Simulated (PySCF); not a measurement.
# From one method to the next for SnH

Aim: see what other levels and later steps give for SnH.

Computed with PySCF 2.14.0. Level: each script names its method and basis.

4 further runs of the same task are left out: 4 that didn't finish.

## Step 1: Where the work starts

SnH: 2 atoms, charge 0, spin multiplicity 2.

Bond lengths: Sn1–H2 1.920 Å.

## Step 2: The run that the others are compared with

input.py

```python
from pyscf import gto, dft

mol = gto.M(
    atom='Sn 0 0 0; H 0 0 1.92',
    basis='ano-rcc-vdzp',
    charge=0,
    spin=1,
    verbose=4,
)
mf = dft.UKS(mol, xc='bhandhlyp')
mf = mf.sfx2c1e()
mf.kernel()
mf.analyze()
print('orbital energies (hartree):', [e[max(0, n-3):n+3].round(4) for e, n in zip(mf.mo_energy, mol.nelec)])
```

Command:

```
> python input.py
```

What it wrote:

```text
PySCF version 2.14.0

[INPUT] verbose = 4
[INPUT] num. atoms = 2
[INPUT] num. electrons = 51
[INPUT] charge = 0
[INPUT] spin (= nelec alpha-beta = 2S) = 1
[INPUT] symmetry False subgroup None
[INPUT] Mole.unit = angstrom
[INPUT] Symbol           X                Y                Z      unit          X                Y                Z       unit  Magmom
[INPUT]  1 Sn     0.000000000000   0.000000000000   0.000000000000 AA    0.000000000000   0.000000000000   0.000000000000 Bohr   0.0
[INPUT]  2 H      0.000000000000   0.000000000000   1.920000000000 AA    0.000000000000   0.000000000000   3.628274159165 Bohr   0.0

nuclear repulsion = 13.780656534375
number of shells = 6
number of NR pGTOs = 199
number of NR cGTOs = 48
basis = ano-rcc-vdzp
ecp = {}

******** <class 'pyscf.x2c.sfx2c1e.sfX2C1eUKS'> ********
method = sfX2C1eUKS
initial guess = minao
damping factor = 0
level_shift factor = 0
DIIS = <class 'pyscf.scf.diis.CDIIS'>
diis_start_cycle = 1
diis_space = 8
diis_damp = 0
SCF conv_tol = 1e-09
SCF conv_tol_grad = None
SCF max_cycles = 50
direct_scf = True
direct_scf_tol = 1e-13
number electrons alpha = 26  beta = 25
XC library pyscf.dft.libxc version 7.0.0
    S. Lehtola, C. Steigemann, M. J.T. Oliveira, and M. A.L. Marques.,  SoftwareX 7, 1–5 (2018)
XC functionals = bhandhlyp
    A. D. Becke.,  J. Chem. Phys. 98, 1372 (1993)
    Defined through Gaussian implementation.
radial grids:
    Treutler-Ahlrichs [JCP 102, 346 (1995); DOI:10.1063/1.469408] (M4) radial grids

becke partition: Becke, JCP 88, 2547 (1988); DOI:10.1063/1.454033
pruning grids: <function nwchem_prune>
grids dens level: 3
symmetrized grids: False
atomic radii adjust function: <function treutler_atomic_radii_adjust>
small_rho_cutoff = 0

******** <class 'pyscf.x2c.sfx2c1e.SpinFreeX2CHelper'> ********
approx = 1e
xuncontract = 1
Set gradient conv threshold to 3.16228e-05
tot grids = 31768
init E= -6176.85086808926

[... the frontier-level lines of each cycle are left out ...]

cycle= 1 E= -6177.02979843155  delta_E= -0.179  |g|= 0.072  |ddm|= 1.22
cycle= 2 E= -6177.03413298898  delta_E= -0.00433  |g|= 0.0363  |ddm|= 0.205
cycle= 3 E= -6177.03491530196  delta_E= -0.000782  |g|= 0.0118  |ddm|= 0.0587
cycle= 4 E= -6177.03497077965  delta_E= -5.55e-05  |g|= 0.0026  |ddm|= 0.0111
cycle= 5 E= -6177.03497674183  delta_E= -5.96e-06  |g|= 0.000747  |ddm|= 0.00457
cycle= 6 E= -6177.03497777182  delta_E= -1.03e-06  |g|= 0.000432  |ddm|= 0.00216
cycle= 7 E= -6177.03497828278  delta_E= -5.11e-07  |g|= 0.000211  |ddm|= 0.0019
cycle= 8 E= -6177.03497849662  delta_E= -2.14e-07  |g|= 5.83e-05  |ddm|= 0.00192
cycle= 9 E= -6177.03497851502  delta_E= -1.84e-08  |g|= 8.33e-06  |ddm|= 0.000722
cycle= 10 E= -6177.03497851529  delta_E= -2.73e-10  |g|= 1.18e-06  |ddm|= 9.26e-05
Extra cycle  E= -6177.0349785153  delta_E= -9.09e-12  |g|= 5.51e-07  |ddm|= 3.96e-06
converged SCF energy = -6177.0349785153  <S^2> = 0.75230133  2S+1 = 2.0023
**** SCF Summaries ****
Total Energy =                       -6177.034978515300281
Nuclear Repulsion Energy =              13.780656534375002
One-electron Energy =                -8518.770809091965930
Two-electron Energy =                 2327.955174042290309
Two-electron Coulomb Energy =         2495.053791475603703
DFT Exchange-Correlation Energy =     -167.098617433313564
**** MO energy ****
                             alpha | beta                alpha | beta
MO #1   energy= -1071.41915467538  | -1071.41830323052  occ= 1 | 1
MO #2   energy= -163.498995543459  | -163.498875118953  occ= 1 | 1
MO #3   energy= -146.751285998872  | -146.751226016426  occ= 1 | 1
MO #4   energy= -146.750859330943  | -146.749866931285  occ= 1 | 1
MO #5   energy= -146.749979684869  | -146.749289245977  occ= 1 | 1
MO #6   energy= -32.3041314702141  | -32.3033058463341  occ= 1 | 1
MO #7   energy= -26.7506144782529  | -26.7504687454792  occ= 1 | 1
MO #8   energy= -26.7483194733447  | -26.7463067183656  occ= 1 | 1
MO #9   energy= -26.7465542537079  | -26.7452221545861  occ= 1 | 1
MO #10  energy= -18.1640778159849  | -18.1639201574937  occ= 1 | 1
MO #11  energy= -18.1633943168567  | -18.1628457833169  occ= 1 | 1
MO #12  energy= -18.1627235644568  | -18.1626989749295  occ= 1 | 1
MO #13  energy= -18.1601621473626  | -18.1594497291235  occ= 1 | 1
MO #14  energy= -18.1601298940354  | -18.1594044384219  occ= 1 | 1
MO #15  energy= -5.41520589453642  | -5.41292920230523  occ= 1 | 1
MO #16  energy= -3.69411367287169  | -3.69404876332454  occ= 1 | 1
MO #17  energy= -3.68725994606898  | -3.68270863916728  occ= 1 | 1
MO #18  energy= -3.68302729812952  | -3.67989072141432  occ= 1 | 1
MO #19  energy= -1.15022419311294  | -1.14884113894071  occ= 1 | 1
MO #20  energy= -1.14780508174594  | -1.14476652038292  occ= 1 | 1
MO #21  energy= -1.14505201472521  | -1.14359528325305  occ= 1 | 1
MO #22  energy= -1.13771387770693  | -1.13342751689866  occ= 1 | 1
MO #23  energy= -1.13639470799937  | -1.13208012299786  occ= 1 | 1
MO #24  energy= -0.51102264825965  | -0.480697007287482 occ= 1 | 1
MO #25  energy= -0.299759497861894 | -0.29309421213013  occ= 1 | 1
MO #26  energy= -0.210166018643327 | -0.0788745109943574 occ= 1 | 0
MO #27  energy= -0.0861673314912261 | -0.05218650620216  occ= 0 | 0
MO #28  energy= 0.0380340665458774 | 0.0434050875508034 occ= 0 | 0
MO #29  energy= 0.234391087728596  | 0.235035715430665  occ= 0 | 0
MO #30  energy= 0.307701243317466  | 0.315301743813057  occ= 0 | 0
MO #31  energy= 0.314454700712238  | 0.333483863591332  occ= 0 | 0
MO #32  energy= 0.351181768778412  | 0.35470585507551   occ= 0 | 0
MO #33  energy= 0.549751981071617  | 0.55735796750009   occ= 0 | 0
MO #34  energy= 0.555866126952777  | 0.573136588802916  occ= 0 | 0
MO #35  energy= 0.626967409972633  | 0.654715069984671  occ= 0 | 0
MO #36  energy= 0.627733736091796  | 0.655235257276826  occ= 0 | 0
MO #37  energy= 0.692643403118406  | 0.700734168570183  occ= 0 | 0
MO #38  energy= 0.897865175717739  | 0.902965596789182  occ= 0 | 0
MO #39  energy= 1.12071058814585   | 1.119617604526     occ= 0 | 0
MO #40  energy= 1.12257895585722   | 1.12938377274768   occ= 0 | 0
MO #41  energy= 1.547414094865     | 1.54912214563234   occ= 0 | 0
MO #42  energy= 1.91773874162094   | 1.92129604947308   occ= 0 | 0
MO #43  energy= 1.91784225745385   | 1.92156607515646   occ= 0 | 0
MO #44  energy= 1.9241506155312    | 1.92679373070188   occ= 0 | 0
MO #45  energy= 1.92422779517172   | 1.92693717310778   occ= 0 | 0
MO #46  energy= 1.94408184362546   | 1.94470323203218   occ= 0 | 0
MO #47  energy= 1.95403505477639   | 1.95737768868738   occ= 0 | 0
MO #48  energy= 2.09001060636942   | 2.09055155338903   occ= 0 | 0

To work with the spin densities directly, `use mulliken_meta_spin()` only printing them here.

 ** Mulliken spin pop alpha/beta on meta-lowdin orthogonal AOs **
 ** Mulliken Spin Density (per AO)  **
spin_pop of  0 Sn 1s       -0.00000
spin_pop of  0 Sn 2s       -0.00000
spin_pop of  0 Sn 3s       -0.00000
spin_pop of  0 Sn 4s       -0.00000
spin_pop of  0 Sn 5s        0.00855
spin_pop of  0 Sn 6s       -0.00046
spin_pop of  0 Sn 2px       0.00000
spin_pop of  0 Sn 2py       0.00000
spin_pop of  0 Sn 2pz       0.00000
spin_pop of  0 Sn 3px       0.00000
spin_pop of  0 Sn 3py       0.00000
spin_pop of  0 Sn 3pz       0.00000
spin_pop of  0 Sn 4px       0.00000
spin_pop of  0 Sn 4py       0.00000
spin_pop of  0 Sn 4pz       0.00000
spin_pop of  0 Sn 5px       0.14259
spin_pop of  0 Sn 5py       0.85684
spin_pop of  0 Sn 5pz       0.01586
spin_pop of  0 Sn 6px       0.00006
spin_pop of  0 Sn 6py       0.00034
spin_pop of  0 Sn 6pz       0.00032
spin_pop of  0 Sn 3dxy     -0.00000
spin_pop of  0 Sn 3dyz     -0.00000
spin_pop of  0 Sn 3dz^2    -0.00000
spin_pop of  0 Sn 3dxz     -0.00000
spin_pop of  0 Sn 3dx2-y2   -0.00000
spin_pop of  0 Sn 4dxy     -0.00006
spin_pop of  0 Sn 4dyz     -0.00005
spin_pop of  0 Sn 4dz^2    -0.00005
spin_pop of  0 Sn 4dxz     -0.00002
spin_pop of  0 Sn 4dx2-y2   -0.00006
spin_pop of  0 Sn 5dxy     -0.00006
spin_pop of  0 Sn 5dyz      0.00007
spin_pop of  0 Sn 5dz^2     0.00038
spin_pop of  0 Sn 5dxz      0.00002
spin_pop of  0 Sn 5dx2-y2   -0.00006
spin_pop of  0 Sn 4f-3     -0.00000
spin_pop of  0 Sn 4f-2     -0.00000
spin_pop of  0 Sn 4f-1      0.00000
spin_pop of  0 Sn 4f+0     -0.00002
spin_pop of  0 Sn 4f+1      0.00000
spin_pop of  0 Sn 4f+2     -0.00000
spin_pop of  0 Sn 4f+3     -0.00000
spin_pop of  1 H 1s       -0.02423
spin_pop of  1 H 2s       -0.00009
spin_pop of  1 H 2px       0.00002
spin_pop of  1 H 2py       0.00012
spin_pop of  1 H 2pz      -0.00002
 ** Mulliken Spin Density (per atom)  **
spin density of  0 Sn =      1.02420
spin density of  1 H =     -0.02420
 ** Mulliken pop alpha/beta on meta-lowdin orthogonal AOs **
 ** Mulliken pop       alpha | beta **
pop of  0 Sn 1s        1.00000 | 1.00000
pop of  0 Sn 2s        1.00000 | 1.00000
pop of  0 Sn 3s        1.00000 | 1.00000
pop of  0 Sn 4s        1.00000 | 1.00000
pop of  0 Sn 5s        0.95538 | 0.94683
pop of  0 Sn 6s        0.00067 | 0.00113
pop of  0 Sn 2px       1.00000 | 1.00000
pop of  0 Sn 2py       1.00000 | 1.00000
pop of  0 Sn 2pz       1.00000 | 1.00000
pop of  0 Sn 3px       1.00000 | 1.00000
pop of  0 Sn 3py       1.00000 | 1.00000
pop of  0 Sn 3pz       1.00000 | 1.00000
pop of  0 Sn 4px       1.00000 | 1.00000
pop of  0 Sn 4py       1.00000 | 1.00000
pop of  0 Sn 4pz       0.99999 | 0.99999
pop of  0 Sn 5px       0.14259 | 0.00000
pop of  0 Sn 5py       0.85684 | 0.00000
pop of  0 Sn 5pz       0.49541 | 0.47955
pop of  0 Sn 6px       0.00006 | 0.00000
pop of  0 Sn 6py       0.00035 | 0.00000
pop of  0 Sn 6pz       0.00281 | 0.00249
pop of  0 Sn 3dxy      1.00000 | 1.00000
pop of  0 Sn 3dyz      1.00000 | 1.00000
pop of  0 Sn 3dz^2     1.00000 | 1.00000
pop of  0 Sn 3dxz      1.00000 | 1.00000
pop of  0 Sn 3dx2-y2    1.00000 | 1.00000
pop of  0 Sn 4dxy      0.99992 | 0.99998
pop of  0 Sn 4dyz      0.99994 | 0.99998
pop of  0 Sn 4dz^2     0.99976 | 0.99981
pop of  0 Sn 4dxz      0.99995 | 0.99997
pop of  0 Sn 4dx2-y2    0.99992 | 0.99998
pop of  0 Sn 5dxy      0.00014 | 0.00020
pop of  0 Sn 5dyz      0.00008 | 0.00001
pop of  0 Sn 5dz^2     0.00280 | 0.00242
pop of  0 Sn 5dxz      0.00004 | 0.00002
pop of  0 Sn 5dx2-y2    0.00014 | 0.00021
pop of  0 Sn 4f-3      0.00000 | 0.00000
pop of  0 Sn 4f-2      0.00001 | 0.00001
pop of  0 Sn 4f-1      0.00001 | 0.00000
pop of  0 Sn 4f+0      0.00007 | 0.00008
pop of  0 Sn 4f+1      0.00001 | 0.00001
pop of  0 Sn 4f+2      0.00001 | 0.00001
pop of  0 Sn 4f+3      0.00000 | 0.00000
pop of  1 H 1s        0.54057 | 0.56481
pop of  1 H 2s        0.00143 | 0.00152
pop of  1 H 2px       0.00002 | 0.00000
pop of  1 H 2py       0.00012 | 0.00000
pop of  1 H 2pz       0.00097 | 0.00099
In total            26.00000 | 25.00000
 ** Mulliken atomic charges   ( Nelec_alpha | Nelec_beta ) **
charge of  0Sn =      0.11046  (    25.45687     24.43267 )
charge of  1H =     -0.11046  (     0.54313      0.56733 )
Dipole moment(X, Y, Z, Debye): -0.00000, -0.00000, -0.99513
orbital energies (hartree): [array([-0.511 , -0.2998, -0.2102, -0.0862,  0.038 ,  0.2344]), array([-1.1321, -0.4807, -0.2931, -0.0789, -0.0522,  0.0434])]
```

It took 6.5 s on 1 thread, shared host.

Base result: E(SCF) = -6177.034979 Eh, 10 cycles, ⟨S²⟩ = 0.752, μ = 1.00 D.

The bond length is a typed value, not an optimised one.

## Step 3: X3lyp

Variant 1 changes functional: bhandhlyp → x3lyp.

input.py: that of step 2 with these lines changed.

```diff
@@ -9,3 +9,3 @@
 )
-mf = dft.UKS(mol, xc='bhandhlyp')
+mf = dft.UKS(mol, xc='x3lyp')
 mf = mf.sfx2c1e()
```

Command:

```
> python input.py
```

What it wrote:

```text
[... 37 set-up lines left out, the same as in an earlier log ...]
XC functionals = x3lyp
    X. Xu and W. A. Goddard.,  Proc. Natl. Acad. Sci. U. S. A. 101, 2673 (2004)
[... 15 set-up lines left out, the same as in an earlier log ...]
init E= -6176.83045991999

[... the frontier-level lines of each cycle are left out ...]

cycle= 1 E= -6176.95745007399  delta_E= -0.127  |g|= 0.0743  |ddm|= 1.22
cycle= 2 E= -6176.95938899608  delta_E= -0.00194  |g|= 0.0574  |ddm|= 0.272
cycle= 3 E= -6176.9620791966  delta_E= -0.00269  |g|= 0.0161  |ddm|= 0.136
cycle= 4 E= -6176.96216093473  delta_E= -8.17e-05  |g|= 0.00333  |ddm|= 0.0132
cycle= 5 E= -6176.96216649852  delta_E= -5.56e-06  |g|= 0.000672  |ddm|= 0.00435
cycle= 6 E= -6176.96216706634  delta_E= -5.68e-07  |g|= 0.000389  |ddm|= 0.00203
cycle= 7 E= -6176.96216730922  delta_E= -2.43e-07  |g|= 0.000125  |ddm|= 0.00135
cycle= 8 E= -6176.96216737574  delta_E= -6.65e-08  |g|= 1.26e-05  |ddm|= 0.00117
cycle= 9 E= -6176.9621673765  delta_E= -7.6e-10  |g|= 1.92e-06  |ddm|= 0.000136
Extra cycle  E= -6176.96216737651  delta_E= -3.64e-12  |g|= 1.47e-06  |ddm|= 8.95e-06
converged SCF energy = -6176.96216737651  <S^2> = 0.75146342  2S+1 = 2.0014629
**** SCF Summaries ****
Total Energy =                       -6176.962167376507750
Nuclear Repulsion Energy =              13.780656534375002
One-electron Energy =                -8518.451027947518014
Two-electron Energy =                 2327.708204036634925
Two-electron Coulomb Energy =         2494.710764831135293
DFT Exchange-Correlation Energy =     -167.002560794500198
**** MO energy ****
                             alpha | beta                alpha | beta
MO #1   energy= -1067.35725471235  | -1067.35657202577  occ= 1 | 1
MO #2   energy= -161.931766141104  | -161.931637528605  occ= 1 | 1
MO #3   energy= -145.431054184334  | -145.430954474246  occ= 1 | 1
MO #4   energy= -145.430118903124  | -145.429320203385  occ= 1 | 1
MO #5   energy= -145.429455910026  | -145.428956700384  occ= 1 | 1
MO #6   energy= -31.5806773737406  | -31.5800662754057  occ= 1 | 1
MO #7   energy= -26.1476079300039  | -26.147440452908   occ= 1 | 1
MO #8   energy= -26.1444193811053  | -26.1429915380872  occ= 1 | 1
MO #9   energy= -26.1432279253151  | -26.1424469079519  occ= 1 | 1
MO #10  energy= -17.7352499741987  | -17.7350408165872  occ= 1 | 1
MO #11  energy= -17.7345595792857  | -17.7340056271278  occ= 1 | 1
MO #12  energy= -17.733963946319   | -17.7338851471214  occ= 1 | 1
MO #13  energy= -17.7313784847159  | -17.7306765872539  occ= 1 | 1
MO #14  energy= -17.7313644405882  | -17.7306704598192  occ= 1 | 1
MO #15  energy= -5.13013155363948  | -5.12849867382018  occ= 1 | 1
MO #16  energy= -3.47044518919529  | -3.47015888037544  occ= 1 | 1
MO #17  energy= -3.46133808232699  | -3.45794788053226  occ= 1 | 1
MO #18  energy= -3.45840239751737  | -3.4565538146664   occ= 1 | 1
MO #19  energy= -1.03780714648094  | -1.03630807369921  occ= 1 | 1
MO #20  energy= -1.03538912671839  | -1.03237205591976  occ= 1 | 1
MO #21  energy= -1.03287725792961  | -1.03130901931314  occ= 1 | 1
MO #22  energy= -1.02506626109298  | -1.02097977494659  occ= 1 | 1
MO #23  energy= -1.02406107436893  | -1.01993312978586  occ= 1 | 1
MO #24  energy= -0.456387018195313 | -0.43488918251457  occ= 1 | 1
MO #25  energy= -0.26068785573993  | -0.255422231641321 occ= 1 | 1
MO #26  energy= -0.174947238163126 | -0.113019968996792 occ= 1 | 0
MO #27  energy= -0.121088371402044 | -0.0868357691826935 occ= 0 | 0
MO #28  energy= 0.00521454193494342 | 0.0106966428667485 occ= 0 | 0
MO #29  energy= 0.195593511626787  | 0.196709970297828  occ= 0 | 0
MO #30  energy= 0.264516069486339  | 0.266874575399994  occ= 0 | 0
MO #31  energy= 0.264628218340269  | 0.283447633185965  occ= 0 | 0
MO #32  energy= 0.298060243142217  | 0.30209726219189   occ= 0 | 0
MO #33  energy= 0.49076874499716   | 0.494401291871288  occ= 0 | 0
MO #34  energy= 0.492094256853035  | 0.509925660163645  occ= 0 | 0
MO #35  energy= 0.55919587667533   | 0.583758761611575  occ= 0 | 0
MO #36  energy= 0.560855230133767  | 0.584232838514599  occ= 0 | 0
MO #37  energy= 0.62264862620074   | 0.632031526274847  occ= 0 | 0
MO #38  energy= 0.819793315229862  | 0.824807036345546  occ= 0 | 0
MO #39  energy= 1.04226701048661   | 1.04159401395195   occ= 0 | 0
MO #40  energy= 1.04452658698899   | 1.05102944698841   occ= 0 | 0
MO #41  energy= 1.45540323806923   | 1.4575035568259    occ= 0 | 0
MO #42  energy= 1.80077421297532   | 1.80462441280996   occ= 0 | 0
MO #43  energy= 1.80085357891774   | 1.80488396897809   occ= 0 | 0
MO #44  energy= 1.80698348508287   | 1.80986428381911   occ= 0 | 0
MO #45  energy= 1.80699697367793   | 1.80998125560024   occ= 0 | 0
MO #46  energy= 1.82661258080451   | 1.82742409159305   occ= 0 | 0
MO #47  energy= 1.83606941755798   | 1.8397404495439    occ= 0 | 0
MO #48  energy= 1.97249565643234   | 1.97332165284732   occ= 0 | 0

To work with the spin densities directly, `use mulliken_meta_spin()` only printing them here.

 ** Mulliken spin pop alpha/beta on meta-lowdin orthogonal AOs **
 ** Mulliken Spin Density (per AO)  **
spin_pop of  0 Sn 1s       -0.00000
spin_pop of  0 Sn 2s       -0.00000
spin_pop of  0 Sn 3s       -0.00000
spin_pop of  0 Sn 4s       -0.00000
spin_pop of  0 Sn 5s        0.00568
spin_pop of  0 Sn 6s       -0.00054
spin_pop of  0 Sn 2px       0.00000
spin_pop of  0 Sn 2py       0.00000
spin_pop of  0 Sn 2pz       0.00000
spin_pop of  0 Sn 3px       0.00000
spin_pop of  0 Sn 3py       0.00000
spin_pop of  0 Sn 3pz       0.00000
spin_pop of  0 Sn 4px       0.00000
spin_pop of  0 Sn 4py       0.00000
spin_pop of  0 Sn 4pz       0.00000
spin_pop of  0 Sn 5px       0.12896
spin_pop of  0 Sn 5py       0.87048
spin_pop of  0 Sn 5pz       0.01755
spin_pop of  0 Sn 6px       0.00005
spin_pop of  0 Sn 6py       0.00030
spin_pop of  0 Sn 6pz       0.00027
spin_pop of  0 Sn 3dxy     -0.00000
spin_pop of  0 Sn 3dyz     -0.00000
spin_pop of  0 Sn 3dz^2    -0.00000
spin_pop of  0 Sn 3dxz     -0.00000
spin_pop of  0 Sn 3dx2-y2   -0.00000
spin_pop of  0 Sn 4dxy     -0.00008
spin_pop of  0 Sn 4dyz     -0.00006
spin_pop of  0 Sn 4dz^2    -0.00006
spin_pop of  0 Sn 4dxz     -0.00002
spin_pop of  0 Sn 4dx2-y2   -0.00008
spin_pop of  0 Sn 5dxy     -0.00008
spin_pop of  0 Sn 5dyz      0.00010
spin_pop of  0 Sn 5dz^2     0.00029
spin_pop of  0 Sn 5dxz      0.00003
spin_pop of  0 Sn 5dx2-y2   -0.00012
spin_pop of  0 Sn 4f-3     -0.00000
spin_pop of  0 Sn 4f-2     -0.00000
spin_pop of  0 Sn 4f-1      0.00000
spin_pop of  0 Sn 4f+0     -0.00001
spin_pop of  0 Sn 4f+1      0.00000
spin_pop of  0 Sn 4f+2     -0.00000
spin_pop of  0 Sn 4f+3     -0.00000
spin_pop of  1 H 1s       -0.02273
spin_pop of  1 H 2s       -0.00008
spin_pop of  1 H 2px       0.00002
spin_pop of  1 H 2py       0.00014
spin_pop of  1 H 2pz      -0.00000
 ** Mulliken Spin Density (per atom)  **
spin density of  0 Sn =      1.02264
spin density of  1 H =     -0.02264
 ** Mulliken pop alpha/beta on meta-lowdin orthogonal AOs **
 ** Mulliken pop       alpha | beta **
pop of  0 Sn 1s        1.00000 | 1.00000
pop of  0 Sn 2s        1.00000 | 1.00000
pop of  0 Sn 3s        0.99999 | 0.99999
pop of  0 Sn 4s        0.99999 | 0.99999
pop of  0 Sn 5s        0.95889 | 0.95322
pop of  0 Sn 6s        0.00131 | 0.00185
pop of  0 Sn 2px       1.00000 | 1.00000
pop of  0 Sn 2py       1.00000 | 1.00000
pop of  0 Sn 2pz       1.00000 | 1.00000
pop of  0 Sn 3px       1.00000 | 1.00000
pop of  0 Sn 3py       1.00000 | 1.00000
pop of  0 Sn 3pz       1.00000 | 1.00000
pop of  0 Sn 4px       1.00000 | 0.99999
pop of  0 Sn 4py       0.99999 | 0.99999
pop of  0 Sn 4pz       0.99999 | 0.99999
pop of  0 Sn 5px       0.12896 | 0.00000
pop of  0 Sn 5py       0.87049 | 0.00001
pop of  0 Sn 5pz       0.49654 | 0.47899
pop of  0 Sn 6px       0.00005 | 0.00001
pop of  0 Sn 6py       0.00031 | 0.00001
pop of  0 Sn 6pz       0.00303 | 0.00276
pop of  0 Sn 3dxy      1.00000 | 1.00000
pop of  0 Sn 3dyz      1.00000 | 1.00000
pop of  0 Sn 3dz^2     1.00000 | 1.00000
pop of  0 Sn 3dxz      1.00000 | 1.00000
pop of  0 Sn 3dx2-y2    1.00000 | 1.00000
pop of  0 Sn 4dxy      0.99987 | 0.99995
pop of  0 Sn 4dyz      0.99989 | 0.99995
pop of  0 Sn 4dz^2     0.99971 | 0.99977
pop of  0 Sn 4dxz      0.99990 | 0.99992
pop of  0 Sn 4dx2-y2    0.99987 | 0.99995
pop of  0 Sn 5dxy      0.00013 | 0.00021
pop of  0 Sn 5dyz      0.00013 | 0.00003
pop of  0 Sn 5dz^2     0.00226 | 0.00197
pop of  0 Sn 5dxz      0.00009 | 0.00006
pop of  0 Sn 5dx2-y2    0.00013 | 0.00025
pop of  0 Sn 4f-3      0.00000 | 0.00000
pop of  0 Sn 4f-2      0.00000 | 0.00001
pop of  0 Sn 4f-1      0.00000 | 0.00000
pop of  0 Sn 4f+0      0.00006 | 0.00008
pop of  0 Sn 4f+1      0.00001 | 0.00000
pop of  0 Sn 4f+2      0.00000 | 0.00001
pop of  0 Sn 4f+3      0.00000 | 0.00000
pop of  1 H 1s        0.53595 | 0.55868
pop of  1 H 2s        0.00144 | 0.00151
pop of  1 H 2px       0.00003 | 0.00001
pop of  1 H 2py       0.00015 | 0.00001
pop of  1 H 2pz       0.00084 | 0.00084
In total            26.00000 | 25.00000
 ** Mulliken atomic charges   ( Nelec_alpha | Nelec_beta ) **
charge of  0Sn =      0.09945  (    25.46160     24.43895 )
charge of  1H =     -0.09945  (     0.53840      0.56105 )
Dipole moment(X, Y, Z, Debye): -0.00000, -0.00000, -1.02434
orbital energies (hartree): [array([-0.4564, -0.2607, -0.1749, -0.1211,  0.0052,  0.1956]), array([-1.0199, -0.4349, -0.2554, -0.113 , -0.0868,  0.0107])]
```

It took 6.4 s on 1 thread, shared host.

Result: E(SCF) = -6176.962167 Eh, 9 cycles, ⟨S²⟩ = 0.751, μ = 1.02 D.

(Part 1 of 2 ends here.)
